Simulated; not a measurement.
# BH6NO3: a spread of methods and bases, part 2 of 2

Gaussian basis; the settings change from run to run. The steps go on from the part before.

## (8) BHLYP/ANO-RCC-VTZP

File in.yaml:

```yaml
crystal:
  periodic: [false, false, false]
  atoms:
    - {symbol: N, position_ang: [-1.252035, 0.342140, 0.139124]}
    - {symbol: B, position_ang: [0.401508, -0.114410, -0.041287]}
    - {symbol: O, position_ang: [0.646290, -0.896717, 1.128558]}
    - {symbol: O, position_ang: [1.077352, 1.143354, -0.082951]}
    - {symbol: O, position_ang: [0.399324, -0.843440, -1.269689]}
    - {symbol: H, position_ang: [-1.336513, 1.043661, 0.866190]}
    - {symbol: H, position_ang: [-1.805733, -0.468516, 0.392401]}
    - {symbol: H, position_ang: [-1.599487, 0.723417, -0.733687]}
    - {symbol: H, position_ang: [1.330811, -0.478755, 1.652270]}
    - {symbol: H, position_ang: [1.523103, 1.236267, -0.925689]}
    - {symbol: H, position_ang: [0.680580, -1.744101, -1.104639]}
basis:
  gaussian: {orbitals: ANO-RCC-VTZP}
hamiltonian: {xc: {name: BHLYP}}
output: {forces: true}
```

Started as:

```console
$ dft run in.yaml --threads 4 --pin off --events-out ev --progress --plain --max-ram 10444MiB
```

The program printed:

```text
Functional definition: BHLYP
  name "BHLYP"
  cite "Becke, J. Chem. Phys. 98, 1372 (1993) doi:10.1063/1.464304"
  cite "Becke, Phys. Rev. A 38, 3098 (1988) doi:10.1103/PhysRevA.38.3098"
  cite "Lee, Yang & Parr, Phys. Rev. B 37, 785 (1988) doi:10.1103/PhysRevB.37.785"
  parameter a = 0.5
  exchange = (1 - a)*b88_x + a*exact_x
  correlation = lyp_c
1680 factors; their error is unknown
mean field evaluation 1: about -8404.0986 eV, gradient 8.1e1 eV
mean field evaluation 2: about -8401.6480 eV, gradient 8.9e1 eV
mean field evaluation 4: about -8414.8473 eV, gradient 2.5e0 eV
mean field evaluation 8: about -8414.8592 eV, gradient 1.0e-1 eV
mean field evaluation 16: about -8414.9122 eV, gradient 8.1e-5 eV
mean field -8414.91215626 eV, -309.2423179101 hartree, gradient 1.3e-5 eV, S^2 0.000000; 0 other end points of the search recorded, 0 dependent functions left out
the calculation of the forces begins
reference -8414.91235750 eV, -309.2423253057 hartree; 21, 21 occupied and 213, 213 virtual orbitals, 1680 factors
Total energy: -8414.91235750 eV, -309.2423253057 hartree
Relativity: scalar
Atom 0 at    -1.252035     0.342140     0.139124 Å, force    -0.293205     0.080962     0.032007 eV/Å
Atom 1 at     0.401508    -0.114410    -0.041287 Å, force     0.050527    -0.013826    -0.005622 eV/Å
Atom 2 at     0.646290    -0.896717     1.128558 Å, force     0.391694     0.489070    -0.002201 eV/Å
Atom 3 at     1.077352     1.143354    -0.082951 Å, force     0.113455    -0.308787    -0.533332 eV/Å
Atom 4 at     0.399324    -0.843440    -1.269689 Å, force     0.203094    -0.376021     0.458352 eV/Å
Atom 5 at    -1.336513     1.043661     0.866190 Å, force     0.011227    -0.276848    -0.292372 eV/Å
Atom 6 at    -1.805733    -0.468516     0.392401 Å, force     0.201136     0.334648    -0.099024 eV/Å
Atom 7 at    -1.599487     0.723417    -0.733687 Å, force     0.117238    -0.148810     0.355468 eV/Å
Atom 8 at     1.330811    -0.478755     1.652270 Å, force    -0.395103    -0.288244    -0.248173 eV/Å
Atom 9 at     1.523103     1.236267    -0.925689 Å, force    -0.230841     0.012078     0.497290 eV/Å
Atom 10 at     0.680580    -1.744101    -1.104639 Å, force    -0.169222     0.495778    -0.162393 eV/Å
Dipole moment:    -0.637147     0.175896     0.069529 e Å
```

Wall time 6.5 s (4 threads of Intel Xeon Platinum 8488C, shared host); peak memory 0.9 GiB.

Largest force 0.627 eV/Å, dipole 3.19 D.

## (9) CCSD/aug-cc-pVDZ

This run has correlated electrons set to outside_noble_gas.

Edit in.yaml of step 8 so:

```diff
@@ -15,4 +15,4 @@
 basis:
-  gaussian: {orbitals: ANO-RCC-VTZP}
-hamiltonian: {xc: {name: BHLYP}}
-output: {forces: true}
+  gaussian: {orbitals: aug-cc-pVDZ}
+hamiltonian: {xc: {name: HF}}
+correlation: {method: ccsd, electrons: outside_noble_gas}
```

Launched as before.

The program printed:

```text
Functional definition: HF
  name "HF"
  cite "Fock, Z. Phys. 61, 126 (1930) doi:10.1007/BF01340294"
  parent pbe
  exchange = exact_x
  correlation = 0
1615 factors; integrals over basis functions are off by at most 6.9e-4 eV
mean field evaluation 1: about -8358.4547 eV, gradient 6.0e1 eV
mean field evaluation 2: about -8358.7227 eV, gradient 6.0e1 eV
mean field evaluation 4: about -8365.5961 eV, gradient 3.6e0 eV
mean field evaluation 8: about -8365.6509 eV, gradient 2.5e-1 eV
mean field evaluation 16: about -8363.3411 eV, gradient 3.4e1 eV
mean field -8365.65112076 eV, -307.4320082460 hartree, gradient 2.7e-6 eV, S^2 0.000000; 0 other end points of the search recorded, 0 dependent functions left out
5 core orbitals not correlated: weight in the atoms' cores, before any rotation towards them, 1.000 or more for the frozen orbitals, at most 0.000 for the correlated occupied ones
reference -8365.65112076 eV, -307.4320082460 hartree; 16, 16 occupied and 148, 148 virtual orbitals, 1615 factors
second order -24.35292812 eV of doubles, -0.00000000 eV of singles
cycle   1  -24.47043288 eV  change   -1.2e-1 eV  update   1.1e-1
cycle   2  -24.98224686 eV  change   -5.1e-1 eV  update   2.9e-2
cycle   3  -25.12033925 eV  change   -1.4e-1 eV  update   1.6e-2
cycle   4  -25.11323563 eV  change    7.1e-3 eV  update   3.4e-3
cycle   5  -25.11073132 eV  change    2.5e-3 eV  update   1.7e-3
cycle   6  -25.11155128 eV  change   -8.2e-4 eV  update   5.3e-4
cycle   7  -25.11151691 eV  change    3.4e-5 eV  update   2.1e-4
cycle   8  -25.11135920 eV  change    1.6e-4 eV  update   7.6e-5
cycle   9  -25.11132654 eV  change    3.3e-5 eV  update   2.5e-5
Total energy: -8390.76244730 eV, -308.3548324752 hartree
```

It took 11 s on 4 threads of Intel Xeon Platinum 8488C, shared host; peak memory 2 GiB.

T1 0.013.

## (10) wB97/def2-mTZVP

Edit in.yaml of step 9 so:

```diff
@@ -15,4 +15,3 @@
 basis:
-  gaussian: {orbitals: aug-cc-pVDZ}
-hamiltonian: {xc: {name: HF}}
-correlation: {method: ccsd, electrons: outside_noble_gas}
+  gaussian: {orbitals: def2-mTZVP}
+hamiltonian: {xc: {name: wB97}}
```

Launched as before.

The program printed:

```text
Functional definition: wB97
  name "wB97"
  cite "Chai & Head-Gordon, J. Chem. Phys. 128, 084106 (2008) doi:10.1063/1.2834918"
  cite "Becke, J. Chem. Phys. 107, 8554 (1997) doi:10.1063/1.475007"
  parameter omega = 0.4/bohr
  parameter cx1 = 1.13116
  parameter cx2 = -2.74915
  parameter cx3 = 12.0900
  parameter cx4 = -5.71642
  parameter css1 = -2.55352
  parameter css2 = 11.8926
  parameter css3 = -26.9452
  parameter css4 = 17.0927
  parameter cos1 = 3.99051
  parameter cos2 = -17.0066
  parameter cos3 = 1.07292
  parameter cos4 = 8.88211
  # The coefficients of nought are those of the uniform gas.
  exchange = spin_sum(e_x_unif_sr(omega)*poly(b97_u_x, 1, cx1, cx2, cx3, cx4)) + exact_x_lr(omega)
  correlation = spin_sum(e_c_pw_same_spin*poly(b97_u_same, 1, css1, css2, css3, css4))
      + integral(e_c_pw_opposite_spin*poly(b97_u_opposite, 1, cos1, cos2, cos3, cos4))
1032 factors; their error is unknown
447 factors; integrals over basis functions are off by at most 1.1e-5 eV
mean field evaluation 1: about -8400.7216 eV, gradient 8.1e1 eV
mean field evaluation 2: about -8402.4763 eV, gradient 7.7e1 eV
mean field evaluation 4: about -8411.2539 eV, gradient 2.3e0 eV
mean field evaluation 8: about -8411.2637 eV, gradient 4.3e-2 eV
mean field evaluation 16: about -8411.2371 eV, gradient 4.4e-5 eV
mean field -8411.23714212 eV, -309.1072636315 hartree, gradient 4.4e-5 eV, S^2 0.000000; 0 other end points of the search recorded, 0 dependent functions left out
reference -8411.23713165 eV, -309.1072632469 hartree; 21, 21 occupied and 107, 107 virtual orbitals, 1032 factors
Total energy: -8411.23713165 eV, -309.1072632469 hartree
```

Run time: 1.9 s. Hardware: 4 threads of Intel Xeon Platinum 8488C, shared host.

## (11) The runs in one table

| level | charge | multiplicity | geometry | functions | energy (eV) | time |
| --- | --- | --- | --- | --- | --- | --- |
| B97M-V/def2-SVPD | 1 | 2 | relaxed | 157 | -8392.136 | 10 s |
| wB97M-V/def2-mTZVPP | 0 | 1 | shaken | 145 | -8407.234 | 3 s |
| wB97/6-31++G** | 0 | 1 | scaled | 131 | -8411.232 | 2.1 s |
| rPW86-PBE/6-31G | 0 | 1 | shaken | 57 | -8413.404 | 1.1 s |
| r2SCANh/def2-mTZVP | 0 | 3 | shaken | 128 | -8400.787 | 9.5 s |
| B97/def2-mTZVP | 1 | 2 | relaxed | 128 | -8405.049 | 4.4 s |
| BHLYP/ANO-RCC-VTZP | 0 | 1 | relaxed | 234 | -8414.912 | 6.5 s |
| CCSD/aug-cc-pVDZ | 0 | 1 | relaxed | 169 | -8390.762 | 11 s |
| wB97/def2-mTZVP | 0 | 1 | relaxed | 128 | -8411.237 | 1.9 s |

## (12) What came out

This closing draws on all 2 parts.

| quantity | value |
| --- | --- |
| runs | 9 |
| quickest | rPW86-PBE/6-31G, 1.1 s |
| slowest | CCSD/aug-cc-pVDZ, 11 s |
| spread of total energies, same state and geometry | 24.1 eV |

CCSD/aug-cc-pVDZ took 10 times as long as rPW86-PBE/6-31G. The jobs differ in tasks and options as well as level. The totals spread over 24 eV; they can't be compared across methods or bases. At the PBE0-D4/def2-TZVP geometry and in the same state, the sound runs without point charges leave forces up to 0.63 eV/Å (BHLYP/ANO-RCC-VTZP), against 40.3 eV/Å where the atoms were moved.
